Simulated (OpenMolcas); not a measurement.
**Hf²⁺ among point charges: CASSCF levels and susceptibility**

How does a field of 5 point charges split the states of Hf²⁺, and what χT follows?

Method: state-averaged CASSCF, spin-orbit coupling by RASSI with atomic mean-field integrals. Code: OpenMolcas 26.06.

1 further run of the same task is left out (it didn't finish).

## 1. Starting point

- Species: Hf²⁺ (hafnium, Z = 72, 70 electrons)
- Basis: ANO-RCC-VDZP [7s6p4d2f1g], 68 functions
- Scalar Hamiltonian: DKH2, point nucleus
- Inactive shells: 1s 2s 2p 3s 3p 3d 4s 4p 4d 4f 5s 5p
- Active space: 2 electrons in 5 orbitals (5d)
- Some configurations of this space: 5d2
- Orbitals: optimised for each spin and parity, averaged over all roots

Outer shells as boxes (Hund's rule):

5d2
```
5d [↑ ][↑ ][  ][  ][  ]
```

The ion sits among 5 point charges of -1 e arranged as a square pyramid (C4v), 2.23 Å from the ion, with the axial distance 2.386 Å. The active orbitals were held to one l.

The work runs as a chain of OpenMolcas steps in one folder; each step below is one input file. Labels, J, g values, rates, χT and fits are worked out afterwards by a script from the matrices that RASSI stores.

## 2. Basis and integrals

Contents of a.inp:

```
&GATEWAY
Coord
1

Hf 0.0 0.0 0.0
Basis=ANO-RCC-VDZP
Group=NoSym
NoMove
AngMom=0.0 0.0 0.0
AMFI
XField
5 Angstrom 0
2.230000 0.000000 0.000000 -1.000000
0.000000 2.230000 0.000000 -1.000000
-2.230000 0.000000 0.000000 -1.000000
0.000000 -2.230000 0.000000 -1.000000
0.000000 0.000000 2.386100 -1.000000
&SEWARD
```

Run with:

```bash
> OMP_NUM_THREADS=1 MOLCAS_MEM=1689 MOLCAS_PROJECT=a pymolcas a.inp > a.log
```

The program printed:

```text
Basis set label: HF.ANO-RCC...7S6P4D2F1G.

      Electronic valence basis set:
      ------------------
      Associated Effective Charge  72.000000 au
      Associated Actual Charge     72.000000 au
      Nuclear Model: Point charge

      Shell  nPrim  nBasis  Cartesian Spherical Contaminant
         s      24       7        X
         p      21       6        X
         d      15       4                 X
         f      11       2                 X
         g       4       1                 X
                  Relativistic Douglas-Kroll-Hess integrals:
                    - DKH order of Hamiltonian: 2
                    - DKH order of Properties : 0
                  Atomic mean-field integrals
```

## 3. CASSCF: triplets, 10 roots

Contents of a.inp:

```
&RASSCF
FileOrb=start.orb
Symmetry=1
Spin=3
nActEl=2 0 0
Inactive=34
Ras2=5
CIRoot=10 10 1
SDav=10
CIMx=300
Iter=120 100
PrWF=0.3
OrbListing=Nothing
MaxOrb=0
SupSym
1
20 10 11 12 13 14 19 20 21 22 23 35 36 37 38 39 48 49 50 51 52
>>> COPY $Project.JobIph JOB001
```

Run with:

```bash
> OMP_NUM_THREADS=1 MOLCAS_MEM=1689 MOLCAS_PROJECT=a pymolcas a.inp > a.log
```

start.orb holds the contracted functions of the basis, ordered by shell, or the orbitals of the step before.

The program printed (excerpt; [...] marks lines left out):

```text
[...]
      Number of active orbitals                  5
[...]
      Spin quantum number                      1.0
[...]
      Active orbitals                            5
[...]
      Number of CSFs                            10
      Number of root(s) required                10
[...]
      Convergence after  9 iterations
[...]
      Natural orbitals and occupation numbers for root  1
      sym 1:   0.987276   0.987276   0.012724  -0.000000   0.012724
      Natural orbitals and occupation numbers for root  2
      sym 1:   0.994576   0.005424   0.994576   0.005424  -0.000000
      Natural orbitals and occupation numbers for root  3
      sym 1:   0.005424   0.994576   0.005424   0.994576  -0.000000
::    RASSCF root number  1 Total energy: -15065.70611468
::    RASSCF root number  2 Total energy: -15065.68533480
::    RASSCF root number  3 Total energy: -15065.68533480
[...]
::    RASSCF root number  7 Total energy: -15065.61540087
::    RASSCF root number  8 Total energy: -15065.61540087
::    RASSCF root number  9 Total energy: -15065.60013311
::    RASSCF root number 10 Total energy: -15065.56973747
```

## 4. CASSCF: singlets, 15 roots

Contents of a.inp:

```
&RASSCF
FileOrb=start.orb
Symmetry=1
Spin=1
nActEl=2 0 0
Inactive=34
Ras2=5
CIRoot=15 15 1
SDav=15
CIMx=300
Iter=120 100
PrWF=0.3
OrbListing=Nothing
MaxOrb=0
SupSym
1
20 10 11 12 13 14 19 20 21 22 23 35 36 37 38 39 48 49 50 51 52
>>> COPY $Project.JobIph JOB002
```

Run with:

```bash
> OMP_NUM_THREADS=1 MOLCAS_MEM=1689 MOLCAS_PROJECT=a pymolcas a.inp > a.log
```

The program printed (excerpt; [...] marks lines left out):

```text
[...]
      Number of active orbitals                  5
[...]
      Spin quantum number                      0.0
[...]
      Active orbitals                            5
[...]
      Number of CSFs                            15
      Number of root(s) required                15
[...]
      Convergence after  8 iterations
[...]
      Natural orbitals and occupation numbers for root  1
      sym 1:   0.024707   0.975293   0.975293   0.024707  -0.000000
      Natural orbitals and occupation numbers for root  2
      sym 1:   0.006057   0.993943   0.993943   0.000000   0.006057
      Natural orbitals and occupation numbers for root  3
      sym 1:   0.024822   0.838994   0.838994   0.277897   0.019294
::    RASSCF root number  1 Total energy: -15065.67156918
::    RASSCF root number  2 Total energy: -15065.67087708
::    RASSCF root number  3 Total energy: -15065.65092891
[...]
::    RASSCF root number 12 Total energy: -15065.57396908
::    RASSCF root number 13 Total energy: -15065.55745489
::    RASSCF root number 14 Total energy: -15065.55138379
::    RASSCF root number 15 Total energy: -15065.46916675
```

## 5. State interaction with spin-orbit coupling

Contents of a.inp:

```
&RASSI
NrOfJobIphs=2 10 15
1 2 3 4 5 6 7 8 9 10
1 2 3 4 5 6 7 8 9 10 11 12 13 14 15
IphNames
JOB001
JOB002
EJob
SpinOrbit
DIPRint=1.0
SOCoupling=1000.0
Subsets=2
Property=9
'ANGMOM' 1 'ANGMOM' 2 'ANGMOM' 3 'MLTPL  1' 1 'MLTPL  1' 2 'MLTPL  1' 3
'AMFI' 1 'AMFI' 2 'AMFI' 3
SOProperty=3
'ANGMOM' 1 'ANGMOM' 2 'ANGMOM' 3
```

The program printed:

```text
SPIN-FREE ENERGIES:
  (Shifted by EMIN (a.u.) =     -15065.7061146805)

 SF State       Relative EMIN(au)   Rel lowest level(eV)    D:o, cm**(-1)      L_eff

     1             0.0000000000        0.0000000000              0.0000         2.8
     2             0.0207798813        0.5654493755           4560.6568         3.0
     3             0.0207798813        0.5654493755           4560.6568         3.0
    11             0.0345454974        0.9400308729           7581.8603         3.0
    12             0.0352376051        0.9588640834           7733.7604         3.1
     4             0.0461845138        1.2567446449          10136.3292         2.3
     5             0.0461845138        1.2567446449          10136.3292         2.3
     6             0.0485993477        1.3224556224          10666.3239         3.0
    13             0.0551857729        1.5016813816          12111.8772         3.3
    14             0.0590659593        1.6072666320          12963.4796         2.7
    15             0.0590659593        1.6072666320          12963.4796         2.7
    16             0.0719373387        1.9575147091          15788.4209         4.0
    17             0.0719373387        1.9575147091          15788.4209         4.0
    18             0.0900025785        2.4490949274          19753.2827         3.2
    19             0.0903654670        2.4589696265          19832.9276         3.3
     7             0.0907138087        2.4684484854          19909.3797         2.1
     8             0.0907138087        2.4684484854          19909.3797         2.1
     9             0.1059815678        2.8839053754          23260.2655         3.0
    20             0.1213554801        3.3022508412          26634.4493         3.5
    21             0.1213554801        3.3022508412          26634.4493         3.5
    22             0.1321455983        3.5958649161          29002.6065         2.8
    10             0.1363772135        3.7110130313          29931.3387         1.3
    23             0.1486597925        4.0452390330          32627.0532         3.1
    24             0.1547308925        4.2104420798          33959.5056         4.0
    25             0.2369479345        6.4476817672          52004.0606         2.4
     Dipole printing threshold changed to   1.00000000E+00

++ Dipole transition strengths (spin-free states):
   -----------------------------------------------
     for osc. strength at least  1.00000000E+00

  ( Max oscillator strength is only    9.3615772998361589E-035 )
--
Eigenvalues of complex Hamiltonian:
   -----------------------------------
  (Shifted by EMIN (a.u.) =     -15065.7061146805)

 SO State       Relative EMIN(au)   Rel lowest level(eV)    D:o, cm**(-1)     J-value

     1            -0.0057584032        0.0000000000              0.0000         2.4
     2            -0.0034771439        0.0620762280            500.6785         2.6
     3            -0.0034771439        0.0620762280            500.6785         2.6
     4             0.0111317607        0.4596047744           3706.9625         1.8
     5             0.0156712197        0.5831297460           4703.2586         2.0
     6             0.0198774564        0.6975872761           5626.4208         2.6
     7             0.0198774564        0.6975872761           5626.4208         2.6
     8             0.0212848955        0.7358856457           5935.3180         2.7
     9             0.0241981100        0.8151582520           6574.6947         3.2
    10             0.0272822316        0.8990814755           7251.5811         2.4
    11             0.0356586003        1.1270140796           9089.9816         2.2
    12             0.0448162026        1.3762051329          11099.8430         1.8
    13             0.0452288306        1.3874333126          11190.4043         2.2
    14             0.0452288306        1.3874333126          11190.4043         2.2
    15             0.0457548460        1.4017469196          11305.8514         2.2
    16             0.0463820551        1.4188141508          11443.5079         2.6
    17             0.0463820551        1.4188141508          11443.5079         2.6
    18             0.0478011088        1.4574285684          11754.9542         1.5
    19             0.0518975162        1.5688974911          12654.0116         2.2
    20             0.0523898608        1.5822948725          12762.0688         3.2
    21             0.0566271874        1.6975984020          13692.0545         3.0
    22             0.0610201519        1.8171370556          14656.1988         2.3
    23             0.0610201519        1.8171370556          14656.1988         2.3
    24             0.0723213774        2.1246590690          17136.5311         3.7
    25             0.0723213774        2.1246590690          17136.5311         3.7
    26             0.0872331007        2.5304277299          20409.2760         2.4
    27             0.0899539815        2.6044666682          21006.4403         2.3
    28             0.0907348020        2.6257138755          21177.8106         1.6
    29             0.0907348019        2.6257138755          21177.8106         1.6
    30             0.0907843359        2.6270617636          21188.6821         1.7
    31             0.0911138943        2.6360295025          21261.0118         1.7
    32             0.0913613274        2.6427625023          21315.3171         1.6
    33             0.0914186259        2.6443216723          21327.8926         2.1
    34             0.1075051261        3.0820576438          24858.4713         2.8
    35             0.1075051261        3.0820576438          24858.4713         2.8
    36             0.1123475121        3.2138256780          25921.2522         3.0
    37             0.1233820174        3.5140898660          28343.0462         2.6
    38             0.1233820174        3.5140898659          28343.0462         2.6
    39             0.1320420650        3.7497417657          30243.7070         1.7
    40             0.1380204378        3.9124215766          31555.8081         1.8
    41             0.1380204378        3.9124215766          31555.8081         1.8
Weights of the five most important spin-orbit-free states for each spin-orbit state.

 SO State  Total energy (au)           Spin-free states, spin, and weights
 -------------------------------------------------------------------------------------------------------
    1        -0.005758       1 1.0  0.8348    2 1.0  0.0592    3 1.0  0.0592    5 1.0  0.0147    4 1.0  0.0147
    2        -0.003477       1 1.0  0.8903    2 1.0  0.0485    3 1.0  0.0319    5 1.0  0.0064   15 0.0  0.0062
    3        -0.003477       1 1.0  0.8903    3 1.0  0.0485    2 1.0  0.0319    4 1.0  0.0064   14 0.0  0.0062
    4         0.011132       3 1.0  0.3959    2 1.0  0.3959   12 0.0  0.1169    6 1.0  0.0645    4 1.0  0.0071
    5         0.015671       3 1.0  0.4103    2 1.0  0.4103   11 0.0  0.0670    5 1.0  0.0484    4 1.0  0.0484
    6         0.019877       3 1.0  0.8321    1 1.0  0.0865    6 1.0  0.0654   14 0.0  0.0052   16 0.0  0.0025
    7         0.019877       2 1.0  0.8321    1 1.0  0.0865    6 1.0  0.0654   15 0.0  0.0052   17 0.0  0.0025
    8         0.021285       2 1.0  0.4811    3 1.0  0.4811    5 1.0  0.0163    4 1.0  0.0163    8 1.0  0.0022
    9         0.024198       2 1.0  0.4171    3 1.0  0.4171    1 1.0  0.1349   18 0.0  0.0160    4 1.0  0.0048
   10         0.027282      11 0.0  0.6082    4 1.0  0.1154    5 1.0  0.1154    3 1.0  0.0772    2 1.0  0.0772
   11         0.035659      12 0.0  0.7475    4 1.0  0.0838    5 1.0  0.0838    3 1.0  0.0294    2 1.0  0.0294
   12         0.044816       5 1.0  0.3779    4 1.0  0.3779   13 0.0  0.1469    1 1.0  0.0243    7 1.0  0.0171
```

Time for these steps: 6.3 s (1 thread, shared host).

Spin-free states:

```tsv
state	degeneracy	E (cm-1)	free-ion L (%)
triplet	1	0	F (88)
triplet	2	4561	F (100)
singlet	1	7582	D (59)
singlet	1	7734	D (50)
triplet	2	10136	F (56)
triplet	1	10666	F (100)
singlet	1	12112	G (61)
singlet	2	12963	D (70)
singlet	2	15788	G (99)
singlet	1	19753	G (51)
singlet	1	19833	G (59)
triplet	2	19909	P (56)
triplet	1	23260	F (100)
singlet	2	26634	G (71)
singlet	1	29003	G (52)
triplet	1	29931	P (88)
singlet	1	32627	G (50)
singlet	1	33960	G (100)
singlet	1	52004	S (48)
```

With spin-orbit coupling:

```json
{"E (cm-1)": "0.0", "Degeneracy": "1", "2S+1": "3", "g": ""}
{"E (cm-1)": "500.7", "Degeneracy": "2", "2S+1": "3", "g": "0.00 0.00 3.68"}
{"E (cm-1)": "3707", "Degeneracy": "1", "2S+1": "3", "g": ""}
{"E (cm-1)": "4703", "Degeneracy": "1", "2S+1": "3", "g": ""}
{"E (cm-1)": "5626", "Degeneracy": "2", "2S+1": "3", "g": "0.00 0.00 1.00"}
{"E (cm-1)": "5935", "Degeneracy": "1", "2S+1": "3", "g": ""}
{"E (cm-1)": "6575", "Degeneracy": "1", "2S+1": "3", "g": ""}
{"E (cm-1)": "7252", "Degeneracy": "1", "2S+1": "1", "g": ""}
{"E (cm-1)": "9090", "Degeneracy": "1", "2S+1": "1", "g": ""}
{"E (cm-1)": "11100", "Degeneracy": "1", "2S+1": "3", "g": ""}
{"E (cm-1)": "11190", "Degeneracy": "2", "2S+1": "3", "g": "0.00 0.00 2.17"}
{"E (cm-1)": "11306", "Degeneracy": "1", "2S+1": "3", "g": ""}
{"E (cm-1)": "11444", "Degeneracy": "2", "2S+1": "3", "g": "0.00 0.00 0.55"}
{"E (cm-1)": "11755", "Degeneracy": "1", "2S+1": "3", "g": ""}
{"E (cm-1)": "12654", "Degeneracy": "1", "2S+1": "3", "g": ""}
{"E (cm-1)": "12762", "Degeneracy": "1", "2S+1": "3", "g": ""}
{"E (cm-1)": "13692", "Degeneracy": "1", "2S+1": "1", "g": ""}
{"E (cm-1)": "14656", "Degeneracy": "2", "2S+1": "1", "g": "0.00 0.00 1.12"}
{"E (cm-1)": "17137", "Degeneracy": "2", "2S+1": "1", "g": "0.00 0.00 1.28"}
{"E (cm-1)": "20409", "Degeneracy": "1", "2S+1": "1", "g": ""}
{"E (cm-1)": "21006", "Degeneracy": "1", "2S+1": "1", "g": ""}
{"E (cm-1)": "21178", "Degeneracy": "2", "2S+1": "3", "g": "0.00 0.00 0.85"}
{"E (cm-1)": "21189", "Degeneracy": "1", "2S+1": "3", "g": ""}
{"E (cm-1)": "21261", "Degeneracy": "1", "2S+1": "3", "g": ""}
```

Principal g values are given for doublets only; a zero marks a field direction without first-order Zeeman splitting.

Powder χT (cm³ K/mol): 0.00 at 2 K, 0.00 at 5 K, 0.01 at 10 K, 0.01 at 20 K, 0.03 at 50 K, 0.05 at 100 K, 0.08 at 150 K, 0.12 at 200 K, 0.16 at 250 K, 0.20 at 300 K.

Orbitals of the lowest block (energies include the constant potential of the surroundings):

```tsv
shell	space	energy (hartree)	mean occupation	⟨r²⟩ (bohr²)
1s	inactive	-2409.0322	2.000	0.000463
2s	inactive	-416.7775	2.000	0.00755
2p	inactive	-367.1304	6.000	0.00621
3s	inactive	-96.7023	2.000	0.0495
3p	inactive	-81.4951	6.000	0.0500
3d	inactive	-62.8281	10.000	0.0419
4s	inactive	-20.1289	2.000	0.248
4p	inactive	-15.0204	6.000	0.281
4d	inactive	-8.1664	10.000	0.334
4f	inactive	-0.5568	14.000	0.555
5s	inactive	-2.3527	2.000	1.50
5p	inactive	-1.0187	6.000	2.05
5d	RAS2		2.000	6.51
```

## 6. What came out

| quantity | value |
| --- | --- |
| method | CASSCF |
| spin-free ground state | triplet, 1-fold in its orbital part |
| first state of the same spin within the active space | triplet at 4560 cm⁻¹ |
| lowest level | 1-fold |
| next level | 500.7 cm⁻¹ |
| χT at 300 K | 0.20 cm³ K/mol |
| effective moment at 300 K | 1.26 μB |

**Reading.** The spin-free ground state (triplet) comes to 88 % from free-ion F terms and keeps the highest spin of the shell. χT at 300 K is 0.20, against 1.00 cm³ K/mol for the spin alone, so spin-orbit coupling lowers it. The field of point charges can differ much from that of real complexes. Point charges carry no covalency, so the field is a model and not that of real ligands.

Timing: the OpenMolcas run behind this needed 6.3 s of wall time on one thread (processor not recorded).
